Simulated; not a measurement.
# InSe: a relaxation, part 3 of 3

The task: find the equilibrium cell of InSe.

DFT LDA, scalar-relativistic, plane waves, PAW.

### 4 Second relaxation, mesh chosen anew

File input.yaml:

```yaml
crystal:
  lattice:
    - [3.9721411183, 0.0, 0.0]
    - [-1.9860705592, 3.4399751159, 0.0]
    - [0.0, 0.0, 16.2786284895]
  atoms:
    - { symbol: In, position: [0.0, 0.0, 0.584216083] }
    - { symbol: In, position: [0.0, 0.0, 0.415783917] }
    - { symbol: In, position: [0.3333333333, 0.6666666667, 0.9157800908] }
    - { symbol: In, position: [0.3333333333, 0.6666666667, 0.0842199092] }
    - { symbol: Se, position: [0.6666666667, 0.3333333333, 0.8378455367] }
    - { symbol: Se, position: [0.6666666667, 0.3333333333, 0.1621544633] }
    - { symbol: Se, position: [0.3333333333, 0.6666666667, 0.6620826112] }
    - { symbol: Se, position: [0.3333333333, 0.6666666667, 0.3379173888] }
basis:
  ecutwfc: 420
kpoints:
  mp_grid: { grid: [12, 12, 4] }
hamiltonian:
  xc: lda
scf:
  occupations: { method: gaussian, width: 0.01 }
output:
  forces: true
  stress: true
  eigenvalues: true
  write_density: true
  write_potential: true
  elf: true
  volumetric_format: npy
relax:
  adjacent_minimum: "off"
  f_tol: 0.005
  max_steps: 80
  cell: { stress_tol: 0.05 }
```

Launch:

```sh
$ dft run input.yaml --threads 2 --pin off --max-ram 5120MiB --backend cpu --events-out ev --progress --plain --runs-dir out
```

The log of the run:

```text
Warning: RAYON_NUM_THREADS=2 ignored (pool sized by the plan → 2); use --threads N
Engine: dft, x86_64-unknown-linux-gnu
Pseudopotentials: kind: paw
Pseudopotential: In, paw, valence charge 13, recommended cutoff 420 eV (normal), In.paw
Pseudopotential: Se, paw, valence charge 16, recommended cutoff 420 eV (normal), Se.paw
Functional definition: SPW92
  exchange = slater_x
  correlation = pw_c
Crystal: 8 atoms, lattice volume = 222.432 Å³
Basis set: ecut = 420 eV, 4387 PW (Γ)
Bands: 70, of which v1, the nominal top of the filled ones, is band 58 counted from 1 (57 counted from 0)
Symmetry: 12 space group operations
Space group: P-6m2 (ITA 187), of the structure as read, at distance tolerance 6.1e-5 Å
k-points: 57 of 576 (time reversal used)
Non-local potential: In, projectors of the file, l = 0: 2, l = 1: 2, l = 2: 2, l = 3: 2
Non-local potential: Se, projectors of the file, l = 0: 2, l = 1: 2, l = 2: 3, l = 3: 1
PAW form: soft (Blöchl's): semilocal exchange-correlation on the pseudo side does not see the compensation charge
PAW frozen core: In, regenerated for the run's functional, and the local potential with it (the file was generated under x = pbe(κ = 0.804, μ = 0.2195149727645171), c = pbe(β = 0.06672455060314922))
PAW frozen core: Se, regenerated for the run's functional, and the local potential with it (the file was generated under x = pbe(κ = 0.804, μ = 0.2195149727645171), c = pbe(β = 0.06672455060314922))
PAW one-centre angular grid: In, 590 points (default); XC on 64 Gauss nodes
PAW one-centre angular grid: Se, 590 points (default); XC on 64 Gauss nodes
Initial density: superposition of atomic densities (neutral atoms: chi_scale 0, normalization atom), corrected by the library's trained network
Initial wavefunctions: pseudopotential atomic-orbital guess
Functional: x = slater, c = lda
SCF iter   1: F=—  HF=-43365.536552 eV  |F-HF|=—  |Δ(HF+E_count)|=         —  Δρ=6.95e-3  dr2=1.17e-1  ethr=1.77e-3  ⟨swp⟩=6.2  Hψ=15921  notcnv=0  defer=6
preconditioner: auto → Resta (q_TF=auto, 2.448 Å⁻¹)  ε∞=3.4  [insulator: Δε(μ)=0.165 eV  Ē_g=13.929 eV  σ=0.010 eV  W_gap=1.00  n_scr=66 (ndim 8)  ℏωp=21.7 eV  f_vac=0.064  D(μ)=0.00/eV (n_scr^D=0)  ε∞_Penn≈3.4]
SCF iter   2: F=—  HF=-43365.507599 eV  |F-HF|=—  |Δ(HF+E_count)|=   2.90e-2  Δρ=2.90e-3  dr2=1.03e-2  ethr=1.01e-4  ⟨swp⟩=3.5  Hψ=7115  notcnv=0  defer=427
SCF iter   3: F=—  HF=-43365.505365 eV  |F-HF|=—  |Δ(HF+E_count)|=   2.23e-3  Δρ=9.48e-4  dr2=1.53e-3  ethr=8.88e-6  ⟨swp⟩=2.0  Hψ=5986  notcnv=0  defer=427
SCF iter   4: F=—  HF=-43365.505170 eV  |F-HF|=—  |Δ(HF+E_count)|=   1.96e-4  Δρ=2.43e-4  dr2=1.24e-4  ethr=1.32e-6  ⟨swp⟩=2.0  Hψ=4535  notcnv=0  defer=427
SCF iter   5: F=—  HF=-43365.505169 eV  |F-HF|=—  |Δ(HF+E_count)|=   6.58e-7  Δρ=4.69e-5  dr2=5.19e-6  ethr=1.07e-7  ⟨swp⟩=2.8  Hψ=6378  notcnv=0  defer=427
SCF iter   6: F=—  HF=-43365.505201 eV  |F-HF|=—  |Δ(HF+E_count)|=   3.23e-5  Δρ=1.20e-5  dr2=8.03e-7  ethr=4.47e-9  ⟨swp⟩=2.0  Hψ=6641  notcnv=0  defer=427
SCF iter   7: F=—  HF=-43365.505201 eV  |F-HF|=—  |Δ(HF+E_count)|=   1.60e-7  Δρ=4.66e-6  dr2=1.09e-7  ethr=6.92e-10  ⟨swp⟩=2.0  Hψ=6641  notcnv=0  defer=427
SCF iter   8: F=-43365.505201 eV  HF=-43365.505201 eV  |F-HF|=1.05e-8  |Δ(HF+E_count)|=   1.52e-8  Δρ=1.78e-6  dr2=1.61e-8  ethr=8.62e-11  ⟨swp⟩=12.7  Hψ=26506  notcnv=0
SCF 1 converged in 8 iterations: F = -43365.505201 eV  dr2 = 1.61e-8
relax step   1: F+E_penalty+E_count = -43365.50520105 eV  Δ(F+E_penalty+E_count) = +0.000e0 eV  max|allowed force component| = 2.769e-3 eV/Å  Δτ_max = 0.0000 Å  P = -0.003 GPa  Ω = 222.432 Å³  (8 SCF iters, dr2 threshold 1.00e-7 eV, accepted)
Initial density: handed on by an earlier stage of this run
Initial wavefunctions: pseudopotential atomic-orbital guess (no wavefunctions were taken with the density)
iter 1 solved again at ethr=6.82e-9 eV; its pass at ethr=3.10e-3 eV (dr2=7.91e-6 eV) is discarded
SCF iter   1: F=—  HF=-43365.505201 eV  |F-HF|=—  |Δ(HF+E_count)|=         —  Δρ=1.79e-6  dr2=1.60e-8  ethr=6.82e-9  ⟨swp⟩=3.5  Hψ=26381  notcnv=0
preconditioner: auto → Resta (q_TF=auto, 2.448 Å⁻¹)  ε∞=3.4  [insulator: Δε(μ)=0.188 eV  Ē_g=13.976 eV  σ=0.010 eV  W_gap=1.00  n_scr=66 (ndim 8)  ℏωp=21.7 eV  f_vac=0.057  D(μ)=0.00/eV (n_scr^D=0)  ε∞_Penn≈3.4]
SCF iter   2: F=—  HF=-43365.505201 eV  |F-HF|=—  |Δ(HF+E_count)|=   3.62e-9  Δρ=9.01e-7  dr2=3.00e-9  ethr=1.38e-11  ⟨swp⟩=2.0  Hψ=7296  notcnv=0
SCF iter   3: F=—  HF=-43365.505201 eV  |F-HF|=—  |Δ(HF+E_count)|=   1.01e-9  Δρ=5.37e-7  dr2=1.13e-9  ethr=2.58e-12  ⟨swp⟩=1.7  Hψ=4103  notcnv=0
SCF iter   4: F=—  HF=-43365.505201 eV  |F-HF|=—  |Δ(HF+E_count)|=  7.13e-10  Δρ=1.36e-7  dr2=1.15e-10  ethr=1.00e-12  ⟨swp⟩=2.0  Hψ=4635  notcnv=0
SCF iter   5: F=-43365.505201 eV  HF=-43365.505201 eV  |F-HF|=0.00e0  |Δ(HF+E_count)|=    0.00e0  Δρ=3.51e-8  dr2=2.80e-12  ethr=1.00e-12  ⟨swp⟩=6.0  Hψ=17590  notcnv=0
SCF 2 converged in 5 iterations: F = -43365.505201 eV  dr2 = 2.80e-12
relax step   2: F+E_penalty+E_count = -43365.50520106 eV  Δ(F+E_penalty+E_count) = -1.013e-8 eV  max|allowed force component| = 2.786e-3 eV/Å  Δτ_max = 0.0000 Å  P = -0.003 GPa  Ω = 222.432 Å³  stress off target by 1.93e-2 GPa  SCF on the basis re-selected at this cell (its energy is not comparable with the rows above)  (5 SCF iters)
basis re-selected at this cell: Δ(F+E_penalty+E_count) = -1.013e-8 eV, ΔP = -0.000 GPa vs the last step (what re-selecting the basis moved, of the pressure what is left beyond the Pulay correction that the steps carried, after the strain that the cell walked since its last selection, with what the two solves' SCF thresholds leave and, on support functions, any second-order correction that the steps lacked; it is no measure of the basis error at this ecutwfc). This SCF's stress stands 1.93e-2 GPa from its target on what of the cell is left free (relax.cell.stress_tol is 5.00e-2 GPa) and its largest allowed force component is 2.79e-3 eV/Å (relax.f_tol is 5.00e-3 eV/Å): within both
SCF converged after 5 iterations
Free energy (F): -43365.505201 eV
Harris-Foulkes:  -43365.505201 eV  (|F-HF|=0.00e0)
Internal energy: -43365.505201 eV  (E = F + TS)
E sigma→0 (E₀):  -43365.505201 eV
Fermi energy:    7.805335 eV
--- Per-component energies (eV) ---
  E_band       = -1800.949079
  E_kinetic    = 1453.647604
  E_local      = -15469.709410  (includes V_loc(G=0)·N_el)
  E_nonlocal   = -875.666915
  E_hartree    = 7125.039502
  E_xc         = -1268.848739
  E_vxc        = -798.819212  (∫ρ·V_xc dr)
  E_paw        = -23370.231780  (= ΣΔE_a)
  E_vpaw       = -360.477730  (= ΣTr[D̂ρ^β])
  E_aug_tail   = -0.002298  (compensation charges beyond the density's cutoff)
  E_ewald      = -10969.740759
  E_core_change = 10.007595  (= ΣΔE_core)
  E_smearing   = -0.000000  (= −TS)
  E_closure    = 0.000000  (closes the sum)
  Σ components = -43365.505201   (vs F -43365.505201, Δ=0.00e0)
--- Forces (eV/Å), atoms counted from 1 ---
  atom   1  In     0.00000000     0.00000000     0.00268707
  atom   2  In    -0.00000000     0.00000000    -0.00268707
  atom   3  In     0.00000000     0.00000000    -0.00278564
  atom   4  In     0.00000000     0.00000000     0.00278564
  atom   5  Se     0.00000000    -0.00000000     0.00029817
  atom   6  Se     0.00000000    -0.00000000    -0.00029817
  atom   7  Se     0.00000000    -0.00000000    -0.00012082
  atom   8  Se     0.00000000    -0.00000000     0.00012082
  max |Σ_I F_I| component: 4.05e-17 eV/Å
--- Stress (GPa, compression-positive) ---
        0.005684      -0.000000       0.000000
        0.000000       0.005684       0.000000
        0.000000       0.000000      -0.019348
  P = ⅓ Tr σ = -0.0027 GPa (-0.027 kbar)
--- Band table (eV; the first three rows and the last of 57) ---
  k-point 0: bands = ["-40.1031", "-40.1031", "-40.1031", "-40.1031", "-40.0918", "-40.0918", "-40.0918", "-40.0918", "-40.0767", "-40.0767", "-40.0767", "-40.0767", "-40.0667", "-40.0667", "-40.0645", "-40.0645", "-40.0645", "-40.0645", "-40.0541", "-40.0541", "-7.2355", "-7.2181", "-7.0128", "-7.0128", "-6.9948", "-6.9948", "-6.9101", "-6.9101", "-6.9022", "-6.9022", "-6.8922", "-6.8922", "-6.8841", "-6.8841", "-6.7347", "-6.7034", "-6.7029", "-6.7029", "-6.6846", "-6.6846", "-6.1962", "-6.0003", "-5.8198", "-5.6234", "0.9939", "1.4475", "3.0711", "4.1922", "5.9067", "6.1735", "6.1735", "6.2517", "6.2517", "6.4195", "6.4195", "6.5086", "6.5086", "7.7114", "7.8993", "9.4236", "9.6231", "9.6995", "11.7883", "11.7883", "11.9070", "11.9070", "12.7301", "13.0436", "13.0436", "13.2214"]
  k-point 1: bands = ["-40.1031", "-40.1031", "-40.1031", "-40.1031", "-40.0918", "-40.0918", "-40.0918", "-40.0918", "-40.0767", "-40.0767", "-40.0767", "-40.0767", "-40.0667", "-40.0667", "-40.0645", "-40.0645", "-40.0645", "-40.0645", "-40.0541", "-40.0541", "-7.2355", "-7.2181", "-7.0128", "-7.0128", "-6.9948", "-6.9948", "-6.9101", "-6.9101", "-6.9022", "-6.9022", "-6.8922", "-6.8922", "-6.8841", "-6.8841", "-6.7317", "-6.7073", "-6.7029", "-6.7029", "-6.6846", "-6.6846", "-6.1757", "-6.0461", "-5.7736", "-5.6436", "1.0460", "1.3602", "3.2263", "3.9921", "6.1354", "6.1821", "6.1821", "6.2360", "6.2360", "6.4367", "6.4367", "6.4984", "6.4984", "7.2109", "8.3693", "9.2458", "9.6656", "9.7043", "11.8037", "11.8037", "11.8885", "11.8885", "12.8320", "13.0701", "13.0701", "13.1966"]
  k-point 2: bands = ["-40.1031", "-40.1031", "-40.1031", "-40.1031", "-40.0918", "-40.0918", "-40.0918", "-40.0918", "-40.0767", "-40.0767", "-40.0767", "-40.0767", "-40.0667", "-40.0667", "-40.0645", "-40.0645", "-40.0645", "-40.0645", "-40.0541", "-40.0541", "-7.2355", "-7.2181", "-7.0128", "-7.0128", "-6.9948", "-6.9948", "-6.9101", "-6.9101", "-6.9022", "-6.9022", "-6.8922", "-6.8922", "-6.8841", "-6.8841", "-6.7274", "-6.7125", "-6.7029", "-6.7029", "-6.6846", "-6.6846", "-6.1209", "-6.1189", "-5.7016", "-5.6967", "1.1804", "1.1938", "3.5909", "3.5917", "6.2023", "6.2023", "6.2096", "6.2096", "6.4668", "6.4668", "6.4746", "6.4746", "6.6112", "6.6576", "8.8113", "8.9127", "9.6835", "9.7111", "11.8349", "11.8349", "11.8541", "11.8541", "13.0424", "13.1228", "13.1228", "13.1332"]
  k-point 56: bands = ["-40.1029", "-40.1029", "-40.1029", "-40.1029", "-40.0916", "-40.0916", "-40.0916", "-40.0916", "-40.0768", "-40.0768", "-40.0768", "-40.0768", "-40.0665", "-40.0665", "-40.0645", "-40.0645", "-40.0645", "-40.0645", "-40.0539", "-40.0539", "-7.3858", "-7.3696", "-7.2820", "-7.2663", "-7.1631", "-7.1453", "-7.0393", "-7.0212", "-6.9040", "-6.8859", "-6.8559", "-6.8424", "-6.8378", "-6.8243", "-6.7455", "-6.7378", "-6.7273", "-6.7195", "-6.5205", "-6.5022", "-4.5489", "-4.5378", "-4.4670", "-4.4557", "1.1419", "1.1640", "1.9043", "1.9380", "3.4112", "3.5004", "3.6837", "3.8047", "4.9208", "4.9879", "5.0575", "5.4397", "5.6496", "6.0657", "9.0641", "9.4068", "9.9010", "10.2315", "10.6472", "11.0938", "11.6516", "12.2684", "13.3191", "13.3979", "14.1399", "14.1998"]
--- Relaxed structure (1 steps of the walk, 1 accepted, 1 SCFs on fresh bases) ---
  F+E_penalty+E_count = -43365.50520106 eV   max|allowed force component| = 2.786e-3 eV/Å   (the final SCF, on the basis selected at the relaxed cell)
  cell:  # Å, volume = 222.4323 Å³
    - [3.9721411183204793, 2.8867556609645816e-11, 0.0]
    - [-1.9860705591852394, 3.439975115867831, 0.0]
    - [0.0, 0.0, 16.2786284895]
  atoms:
    - { symbol: In, position: [-1.850371707600888e-17, -3.2381504885438934e-17, 0.584216083] }
    - { symbol: In, position: [-1.850371707600888e-17, -3.2381504885438934e-17, 0.415783917] }
    - { symbol: In, position: [0.33333333333333326, 0.6666666666666666, 0.9157800907999999] }
    - { symbol: In, position: [0.33333333333333326, 0.6666666666666666, 0.08421990919999998] }
    - { symbol: Se, position: [0.6666666666666667, 0.33333333333333326, 0.8378455367] }
    - { symbol: Se, position: [0.6666666666666667, 0.33333333333333326, 0.1621544633] }
    - { symbol: Se, position: [0.33333333333333326, 0.6666666666666666, 0.6620826112] }
    - { symbol: Se, position: [0.33333333333333326, 0.6666666666666666, 0.3379173888] }
```

Run time: 42 s. Hardware: 2 threads of Intel Xeon 6975P-C (Granite Rapids), shared host; peak memory 0.94 GiB.

The steps of the relaxation:

```csv
step,E - E(step 1) (eV/cell),largest force component (eV/Å),pressure (GPa),volume (Å³)
1,0.0000,0.0028,0.00,222.43
2,0.0000,0.0028,0.00,222.43
```

Step 1 is the start. Step 2 repeats the geometry before it on a plane-wave basis chosen anew for that cell, so its energy need not be comparable with the rows above.

|  | before | after | change |
| --- | --- | --- | --- |
| a (Å) | 3.972 | 3.972 | 0.0 % |
| b (Å) | 3.972 | 3.972 | 0.0 % |
| c (Å) | 16.279 | 16.279 | 0.0 % |
| volume (Å³/atom) | 27.80 | 27.80 | 0.0 % |
| shortest distance (Å) | 2.620 | 2.620 | 0.0 % |
| space group (0.01 Å) | P-6m2 | P-6m2 | same |

Forces and stress were held to the start's 12 operations: a distortion of lower symmetry was not tested.

Density in a lattice plane of the grid's cell (edges 3.97 and 16.28 Å, at 0.667 of the third edge), which holds In and Se.

Ten even steps from ' ' (0.01 e/Å³) to '@' (26.32 e/Å³):
```
    ..      
    --      
            
            
            
    ..      
    @@      
            
            
            
            
            
    @@      
    ..      
            
            
            
    --      
    ..      
            
```
Columns run along the first of these edges and rows up along the second, over one cell in 6 and 20 even steps from the bottom left corner. Atoms in the plane (fractional): In at (0.33, 0.92), In at (0.33, 0.08), Se at (0.33, 0.66), Se at (0.33, 0.34).

ELF in the same plane.

Ten even steps from ' ' (0.01) to '@' (0.83):
```
::--..--::..
--::  ::--++
**::::::**##
++    ..++##
  --##--  ..
++@@@@@@++  
**%%::@@**..
--##%%##--::
::..::..::--
--      --++
::..::..::--
--##%%##--::
**%%::@@**..
++@@@@@@++  
  --##--  ..
++    ..++##
**::::::**##
--::  ::--++
::--..--::..
--******--  
```
Columns run along the first of these edges and rows up along the second, over one cell in 6 and 20 even steps from the bottom left corner. Atoms in the plane (fractional): In at (0.33, 0.92), In at (0.33, 0.08), Se at (0.33, 0.66), Se at (0.33, 0.34).

Both are smooth fields of the valence electrons: close to the nuclei they are not physical.

Outside the cores ELF peaks at 0.87 beside Se, off the lines to its neighbours, 0.9 Å from Se; 0.81 on the Se–In line, 0.8 Å from Se; 0.57 between the atoms, 1.5 Å from In.

### 5 What came out

The summary covers parts 1 to 3. Changes of volume or cell count from the first structure of part 1.

```
                                                               quantity                                                                        value
                                                           relaxed cell  a = 3.972 Å, b = 3.972 Å, c = 16.279 Å, α = 90.00°, β = 90.00°, γ = 120.00°
                                                   space group (0.01 Å)                                                              P-6m2 (No. 187)
                                                                 volume                                                                27.80 Å³/atom
formation energy (elements from runs with the same settings, not shown)                                                                -0.48 eV/atom
                                                        gap on the mesh                                                                      0.19 eV
```

What this shows: Relaxation lowered the volume by 13.1 %. The shape changed too: the edges of the input's cell moved by -1.9, -1.9, -9.8 %.

These are semilocal Kohn-Sham gaps, which aren't the measured quantity. Such gaps usually fall short of the measured ones. Spin-orbit coupling is left out, though the cell holds In; it can move the gap.
